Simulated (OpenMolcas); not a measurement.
**Tc⁵⁺ among point charges: CASSCF and CASPT2 levels and susceptibility**

How does a field of 6 point charges split the states of Tc⁵⁺, and what χT follows?

Program: OpenMolcas 26.06. Level of theory: state-averaged CASSCF and CASPT2, spin-orbit coupling by RASSI with atomic mean-field integrals. These are calculated values, not measurements, unless marked.

## Step 1: What is computed

- Species: Tc⁵⁺ (technetium, Z = 43, 38 electrons)
- Basis: ANO-RCC-VDZP [6s5p3d1f], 43 functions
- Scalar Hamiltonian: DKH2, point nucleus
- Inactive shells: 1s 2s 2p 3s 3p 3d 4s 4p
- Active space: 2 electrons in 5 orbitals (4d)
- Some configurations of this space: 4d²
- Orbitals: optimised for each spin and parity, averaged over all roots

Outer shells as boxes (Hund's rule):

4d2
```
4d [↑ ][↑ ][  ][  ][  ]
```

The ion sits among 6 point charges of -1.36 e arranged as an octahedron (Oh), 2.25 Å from the ion.

Each step is its own input file, run in one work folder so that later steps find the files of earlier ones. Labels, J, g values, rates, χT and fits are worked out afterwards by a script from the matrices that RASSI stores. The input lists half of the charges; inversion (Group=XYZ) makes the rest.

## Step 2: GATEWAY and SEWARD: basis and integrals

a.inp reads:

```
&GATEWAY
Coord
1

Tc 0.0 0.0 0.0
Basis=ANO-RCC-VDZP
Group=XYZ
NoMove
AngMom=0.0 0.0 0.0
AMFI
XField
3 Angstrom 0
2.250000 0.000000 0.000000 -1.360000
0.000000 2.250000 0.000000 -1.360000
0.000000 0.000000 2.250000 -1.360000
&SEWARD
```

On the command line:

```
OMP_NUM_THREADS=1 MOLCAS_MEM=1689 MOLCAS_PROJECT=a pymolcas a.inp > a.log
```

Log:

```text
Basis set label: TC.ANO-RCC...6S5P3D1F.

      Electronic valence basis set:
      ------------------
      Associated Effective Charge  43.000000 au
      Associated Actual Charge     43.000000 au
      Nuclear Model: Point charge

      Shell  nPrim  nBasis  Cartesian Spherical Contaminant
         s      21       6        X
         p      18       5        X
         d      13       3                 X
         f       6       1                 X
                  Relativistic Douglas-Kroll-Hess integrals:
                    - DKH order of Hamiltonian: 2
                    - DKH order of Properties : 0
                  Atomic mean-field integrals
```

## Step 3: CASSCF: triplets of even parity, 10 roots

a.inp reads:

```
&RASSCF
FileOrb=start.orb
Symmetry=1
Spin=3
nActEl=2 0 0
Inactive=9 9
Ras2=5 0
CIRoot=10 10 1
SDav=10
CIMx=300
Iter=120 100
PrWF=0.3
OrbListing=Nothing
MaxOrb=0
>>> COPY $Project.JobIph JOB001
```

On the command line:

```
OMP_NUM_THREADS=1 MOLCAS_MEM=1689 MOLCAS_PROJECT=a pymolcas a.inp > a.log
```

start.orb holds the contracted functions of the basis, ordered by shell, or the orbitals of the step before.

Log:

```text
Wave function specifications:
      -----------------------------

      Number of closed shell electrons          36
      Number of electrons in active shells       2
      Max number of holes in RAS1 space          0
      Max nr of electrons in RAS3 space          0
      Number of inactive orbitals               18
      Number of active orbitals                  5
      Number of secondary orbitals              20
      Spin quantum number                      1.0
      State symmetry                             1
Orbital specifications:
      -----------------------

      Symmetry species                           1   2
                                                ag  au
      Frozen orbitals                            0   0
      Inactive orbitals                          9   9
      Active orbitals                            5   0
      RAS1 orbitals                              0   0
      RAS2 orbitals                              5   0
      RAS3 orbitals                              0   0
      Secondary orbitals                         7  13
      Deleted orbitals                           0   0
      Number of basis functions                 21  22
      Number of CSFs                            10
      Number of root(s) required                10
      Iter CI   SX   CI       RASSCF       Energy    max ROT     max BLB   max BLB  Level Ln srch  Step   QN
          iter iter root      energy       change     param      element    value   shift minimum  type update
 Nr of preliminary CI iterations:   1
      Total energies have been shifted. Add                -4000.00 au
        1   1    6    0  -286.31175178    0.00E+00   2.74E-01*   7  13 2 -4.33E-01*  0.00   0.00    SX    NO
        2   1    5    0  -286.65216602   -3.40E-01* -7.59E-03    8  14 2  5.77E-02*  0.00   0.00    SX    NO
        3   1    4    0  -286.65491133   -2.75E-03*  4.37E-03    6  15 2  6.98E-03*  0.00   0.00    SX    NO
        4   1    4    0  -286.65496895   -5.76E-05*  1.28E-03    9  15 2  1.47E-03*  0.00   0.00    SX    NO
        5   1    4    0  -286.65497229   -3.34E-06*  2.72E-04    7  13 2 -3.37E-04*  0.00   0.80    QN   YES
        6   1    3    0  -286.65497253   -2.37E-07*  7.94E-07    9  12 2  4.50E-06   0.00   1.00    QN   YES
        7   1    2    0  -286.65497253   -1.91E-11   1.32E-07    9  19 2  4.33E-07   0.00   1.07    QN   YES
      Convergence after  7 iterations
        8   1    2    0  -286.65497253   -7.28E-12   1.32E-07    9  19 2  2.67E-08   0.00   1.07    QN   YES
      Natural orbitals and occupation numbers for root  1
      sym 1:  -0.000000   0.944647   0.055353   0.944647   0.055353
      Natural orbitals and occupation numbers for root  2
      sym 1:   0.944642   0.055358   0.944642   0.055358   0.000000
      Natural orbitals and occupation numbers for root  3
      sym 1:   0.858696   0.858696   0.141304  -0.000000   0.141304
::    RASSCF root number  1 Total energy:  -4286.68298226
::    RASSCF root number  2 Total energy:  -4286.68298226
::    RASSCF root number  3 Total energy:  -4286.68298226
::    RASSCF root number  4 Total energy:  -4286.67146384
::    RASSCF root number  5 Total energy:  -4286.67146384
::    RASSCF root number  6 Total energy:  -4286.67146384
::    RASSCF root number  7 Total energy:  -4286.65758771
::    RASSCF root number  8 Total energy:  -4286.60959975
::    RASSCF root number  9 Total energy:  -4286.60959975
::    RASSCF root number 10 Total energy:  -4286.60959975
```

## Step 4: CASSCF: singlets of even parity, 15 roots

a.inp reads:

```
&RASSCF
FileOrb=start.orb
Symmetry=1
Spin=1
nActEl=2 0 0
Inactive=9 9
Ras2=5 0
CIRoot=15 15 1
SDav=15
CIMx=300
Iter=120 100
PrWF=0.3
OrbListing=Nothing
MaxOrb=0
>>> COPY $Project.JobIph JOB002
```

Log:

```text
Wave function specifications:
      -----------------------------

      Number of closed shell electrons          36
      Number of electrons in active shells       2
      Max number of holes in RAS1 space          0
      Max nr of electrons in RAS3 space          0
      Number of inactive orbitals               18
      Number of active orbitals                  5
      Number of secondary orbitals              20
      Spin quantum number                      0.0
      State symmetry                             1
Orbital specifications:
      -----------------------

      Symmetry species                           1   2
                                                ag  au
      Frozen orbitals                            0   0
      Inactive orbitals                          9   9
      Active orbitals                            5   0
      RAS1 orbitals                              0   0
      RAS2 orbitals                              5   0
      RAS3 orbitals                              0   0
      Secondary orbitals                         7  13
      Deleted orbitals                           0   0
      Number of basis functions                 21  22
      Number of CSFs                            15
      Number of root(s) required                15
      Iter CI   SX   CI       RASSCF       Energy    max ROT     max BLB   max BLB  Level Ln srch  Step   QN
          iter iter root      energy       change     param      element    value   shift minimum  type update
 Nr of preliminary CI iterations:   1
      Total energies have been shifted. Add                -4000.00 au
        1   1    4    0  -286.58918870    0.00E+00  -7.44E-03   14  21 1 -3.69E-03*  0.00   0.00    SX    NO
        2   1    4    0  -286.58934693   -1.58E-04*  1.34E-03    7  13 2 -2.15E-03*  0.00   0.00    SX    NO
        3   1    4    0  -286.58935318   -6.25E-06*  3.30E-04    7  13 2  4.28E-04*  0.00   0.00    SX    NO
        4   1    3    0  -286.58935353   -3.53E-07*  7.82E-05    7  13 2 -1.12E-04*  0.00   0.00    SX    NO
        5   1    3    0  -286.58935355   -2.06E-08*  1.53E-05    7  13 2  2.66E-05   0.00   0.81    QN   YES
        6   1    2    0  -286.58935355   -1.28E-09  -1.22E-08    9  15 1  6.36E-08   0.00   1.00    QN   YES
      Convergence after  6 iterations
        7   1    2    0  -286.58935355    4.55E-12  -1.22E-08    9  15 1  6.75E-09   0.00   1.00    QN   YES
      Natural orbitals and occupation numbers for root  1
      sym 1:   0.293440   0.705280   0.653175   0.000271   0.347834
      Natural orbitals and occupation numbers for root  2
      sym 1:   0.792282   0.639046   0.364272   0.004292   0.200108
      Natural orbitals and occupation numbers for root  3
      sym 1:   0.728302   0.291614   0.708965   0.271056   0.000064
::    RASSCF root number  1 Total energy:  -4286.62277854
::    RASSCF root number  2 Total energy:  -4286.62277854
::    RASSCF root number  3 Total energy:  -4286.62277854
::    RASSCF root number  4 Total energy:  -4286.61919663
::    RASSCF root number  5 Total energy:  -4286.61919663
::    RASSCF root number  6 Total energy:  -4286.59167340
::    RASSCF root number  7 Total energy:  -4286.59167340
::    RASSCF root number  8 Total energy:  -4286.59167340
::    RASSCF root number  9 Total energy:  -4286.58520907
::    RASSCF root number 10 Total energy:  -4286.58520907
::    RASSCF root number 11 Total energy:  -4286.58520907
::    RASSCF root number 12 Total energy:  -4286.58396358
::    RASSCF root number 13 Total energy:  -4286.58106798
::    RASSCF root number 14 Total energy:  -4286.58106798
::    RASSCF root number 15 Total energy:  -4286.45682743
```

## Step 5: State interaction with spin-orbit coupling

a.inp reads:

```
&RASSI
NrOfJobIphs=2 10 15
1 2 3 4 5 6 7 8 9 10
1 2 3 4 5 6 7 8 9 10 11 12 13 14 15
IphNames
JOB001
JOB002
EJob
SpinOrbit
DIPRint=1.0
SOCoupling=1000.0
Subsets=2
Property=9
'ANGMOM' 1 'ANGMOM' 2 'ANGMOM' 3 'MLTPL  1' 1 'MLTPL  1' 2 'MLTPL  1' 3
'AMFI' 1 'AMFI' 2 'AMFI' 3
SOProperty=3
'ANGMOM' 1 'ANGMOM' 2 'ANGMOM' 3
```

Log:

```text
SPIN-FREE ENERGIES:
  (Shifted by EMIN (a.u.) =      -4286.6829822636)

 SF State       Relative EMIN(au)   Rel lowest level(eV)    D:o, cm**(-1)      L_eff

     1             0.0000000000        0.0000000000              0.0000         3.0
     2             0.0000000000        0.0000000000              0.0000         3.0
     3             0.0000000000        0.0000000000              0.0000         3.0
     4             0.0115184280        0.3134323940           2528.0027         3.0
     5             0.0115184280        0.3134323940           2528.0027         3.0
     6             0.0115184280        0.3134323940           2528.0027         3.0
     7             0.0253945573        0.6910211076           5573.4611         3.0
    11             0.0602037269        1.6382268660          13213.1908         2.1
    12             0.0602037269        1.6382268660          13213.1908         2.1
    13             0.0602037269        1.6382268660          13213.1908         2.1
    14             0.0637856376        1.7356956227          13999.3293         2.4
    15             0.0637856376        1.7356956227          13999.3293         2.4
    10             0.0733825115        1.9968398633          16105.5997         1.0
     8             0.0733825115        1.9968398633          16105.5997         1.0
     9             0.0733825115        1.9968398633          16105.5997         1.0
    16             0.0913088589        2.4846406271          20039.9781         3.9
    17             0.0913088589        2.4846406271          20039.9781         3.9
    18             0.0913088589        2.4846406271          20039.9781         3.9
    19             0.0977731914        2.6605440769          21458.7351         4.0
    20             0.0977731914        2.6605440769          21458.7351         4.0
    21             0.0977731914        2.6605440769          21458.7351         4.0
    22             0.0990186832        2.6944356331          21732.0890         4.0
    23             0.1019142858        2.7732289961          22367.6003         3.7
    24             0.1019142858        2.7732289961          22367.6003         3.7
    25             0.2261548338        6.1539865334          49635.2488         0.2
     Dipole printing threshold changed to   1.00000000E+00
Eigenvalues of complex Hamiltonian:
   -----------------------------------
  (Shifted by EMIN (a.u.) =      -4286.6829822636)

 SO State       Relative EMIN(au)   Rel lowest level(eV)    D:o, cm**(-1)     J-value

     1            -0.0084577515        0.0000000001              0.0000         2.0
     2            -0.0084577515        0.0000000000              0.0000         1.2
     3            -0.0064216299        0.0554056912            446.8770         2.0
     4            -0.0064216299        0.0554056911            446.8770         1.6
     5            -0.0064216299        0.0554056912            446.8770         2.0
     6             0.0015339174        0.2718871628           2192.9179         2.5
     7             0.0015339174        0.2718871628           2192.9179         2.5
     8             0.0015339174        0.2718871629           2192.9179         2.7
     9             0.0074744324        0.4335368111           3496.7102         3.2
    10             0.0083760379        0.4580707470           3694.5897         2.3
    11             0.0083760380        0.4580707471           3694.5897         2.3
    12             0.0083760379        0.4580707470           3694.5897         2.3
    13             0.0089021275        0.4723863743           3810.0531         2.4
    14             0.0148672575        0.6347058282           5119.2477         2.0
    15             0.0148672575        0.6347058283           5119.2477         3.4
    16             0.0148672575        0.6347058283           5119.2477         3.4
    17             0.0162443759        0.6721791288           5421.4903         2.8
    18             0.0162443759        0.6721791289           5421.4903         3.4
    19             0.0281580910        0.9963678336           8036.2485         2.9
    20             0.0281580910        0.9963678336           8036.2485         3.3
    21             0.0281580910        0.9963678336           8036.2485         2.9
    22             0.0584786448        1.8214321350          14690.8409         1.9
    23             0.0584786448        1.8214321350          14690.8409         1.8
    24             0.0584786448        1.8214321350          14690.8409         1.2
    25             0.0608519927        1.8860142211          15211.7306         2.1
    26             0.0608519927        1.8860142210          15211.7306         1.5
    27             0.0671640731        2.0577746769          16597.0721         0.1
    28             0.0707930102        2.1565230871          17393.5317         0.7
    29             0.0707930102        2.1565230871          17393.5317         0.7
    30             0.0707930102        2.1565230871          17393.5317         1.0
    31             0.0786655170        2.3707449091          19121.3472         1.2
    32             0.0786655170        2.3707449091          19121.3472         1.9
    33             0.0786655170        2.3707449091          19121.3472         1.9
    34             0.0793007627        2.3880308272          19260.7676         1.4
    35             0.0793007627        2.3880308272          19260.7676         2.1
    36             0.0919351213        2.7318292381          22033.6887         2.9
    37             0.0919351213        2.7318292381          22033.6887         3.0
    38             0.0919351213        2.7318292381          22033.6887         3.3
    39             0.0980962463        2.8994819915          23385.8994         3.8
    40             0.0980962463        2.8994819915          23385.8994         3.7
    41             0.0980962463        2.8994819915          23385.8994         1.6
Weights of the five most important spin-orbit-free states for each spin-orbit state.

 SO State  Total energy (au)           Spin-free states, spin, and weights
 -------------------------------------------------------------------------------------------------------
    1        -0.008458       3 1.0  0.5540    1 1.0  0.1395    2 1.0  0.1390    5 1.0  0.0778    6 1.0  0.0774
    2        -0.008458       2 1.0  0.4160    1 1.0  0.4155    4 1.0  0.1030    6 1.0  0.0270    5 1.0  0.0266
    3        -0.006422       3 1.0  0.4256    2 1.0  0.3311    1 1.0  0.0939    4 1.0  0.0643    6 1.0  0.0418
    4        -0.006422       2 1.0  0.4256    1 1.0  0.4248    5 1.0  0.0646    6 1.0  0.0644    7 1.0  0.0094
    5        -0.006422       3 1.0  0.4249    1 1.0  0.3319    2 1.0  0.0938    4 1.0  0.0647    5 1.0  0.0415
    6         0.001534       3 1.0  0.4179    1 1.0  0.2128    2 1.0  0.2053    4 1.0  0.0812    5 1.0  0.0411
    7         0.001534       3 1.0  0.4179    2 1.0  0.2128    1 1.0  0.2053    4 1.0  0.0812    6 1.0  0.0413
    8         0.001534       1 1.0  0.4180    2 1.0  0.4179    5 1.0  0.0813    6 1.0  0.0811    4 1.0  0.0009
    9         0.007474       2 1.0  0.3321    1 1.0  0.3321    3 1.0  0.3321   22 0.0  0.0033    9 1.0  0.0001
   10         0.008376       4 1.0  0.3507    6 1.0  0.3499    7 1.0  0.1448    3 1.0  0.0712    2 1.0  0.0503
   11         0.008376       5 1.0  0.3507    6 1.0  0.3505    7 1.0  0.1448    2 1.0  0.0712    1 1.0  0.0711
   12         0.008376       4 1.0  0.3505    5 1.0  0.3499    7 1.0  0.1448    3 1.0  0.0711    1 1.0  0.0505
```

Time for these steps: 5.2 s (1 thread, shared host).

Spin-free states, with their symmetry labels:

| state | degeneracy | E (cm-1) | free-ion L (%) |
| --- | --- | --- | --- |
| 3T1 | 3 | 0 | F (99) |
| 3T2 | 3 | 2528 | F (100) |
| 3A2 | 1 | 5573 | F (100) |
| 1T2 | 3 | 13213 | D (95) |
| 1E | 2 | 13999 | D (84) |
| 3T1 | 3 | 16106 | P (99) |
| 1T2 | 3 | 20040 | G (95) |
| 1T1 | 3 | 21459 | G (100) |
| 1A1 | 1 | 21732 | G (99) |
| 1E | 2 | 22368 | G (84) |
| 1A1 | 1 | 49635 | S (99) |

With spin-orbit coupling:

```json
{"E (cm-1)": "0.0", "Degeneracy": "2", "Label": "E", "2S+1": "3"}
{"E (cm-1)": "446.9", "Degeneracy": "3", "Label": "T2", "2S+1": "3"}
{"E (cm-1)": "2193", "Degeneracy": "3", "Label": "T1", "2S+1": "3"}
{"E (cm-1)": "3497", "Degeneracy": "1", "Label": "A1", "2S+1": "3"}
{"E (cm-1)": "3695", "Degeneracy": "3", "Label": "T2", "2S+1": "3"}
{"E (cm-1)": "3810", "Degeneracy": "1", "Label": "A2", "2S+1": "3"}
{"E (cm-1)": "5119", "Degeneracy": "3", "Label": "T1", "2S+1": "3"}
{"E (cm-1)": "5421", "Degeneracy": "2", "Label": "E", "2S+1": "3"}
{"E (cm-1)": "8036", "Degeneracy": "3", "Label": "T2", "2S+1": "3"}
{"E (cm-1)": "14691", "Degeneracy": "3", "Label": "T2", "2S+1": "1"}
{"E (cm-1)": "15212", "Degeneracy": "2", "Label": "E", "2S+1": "1"}
{"E (cm-1)": "16597", "Degeneracy": "1", "Label": "A1", "2S+1": "3"}
{"E (cm-1)": "17394", "Degeneracy": "3", "Label": "T1", "2S+1": "3"}
{"E (cm-1)": "19121", "Degeneracy": "3", "Label": "T2", "2S+1": "3"}
{"E (cm-1)": "19261", "Degeneracy": "2", "Label": "E", "2S+1": "3"}
{"E (cm-1)": "22034", "Degeneracy": "3", "Label": "T2", "2S+1": "1"}
{"E (cm-1)": "23386", "Degeneracy": "3", "Label": "T1", "2S+1": "1"}
{"E (cm-1)": "23661", "Degeneracy": "1", "Label": "A1", "2S+1": "1"}
{"E (cm-1)": "24388", "Degeneracy": "2", "Label": "E", "2S+1": "1"}
{"E (cm-1)": "51717", "Degeneracy": "1", "Label": "A1", "2S+1": "1"}
```

Powder χT (cm³ K/mol): 0.00 at 2 K, 0.00 at 5 K, 0.00 at 10 K, 0.01 at 20 K, 0.02 at 50 K, 0.05 at 100 K, 0.07 at 150 K, 0.10 at 200 K, 0.13 at 250 K, 0.16 at 300 K.

A ligand-field fit to the states below 45000 cm-1 gives 10Dq = 3068 cm-1, B = 939 cm-1 and C = 3825 cm-1 (C/B = 4.07), with a deviation of 15 cm-1.

(Continued in part 2 of 2.)

Timing: of two timed runs behind this, the shorter took 1.9 s of wall time and the longer 5.2 s, on one thread (processor not recorded).
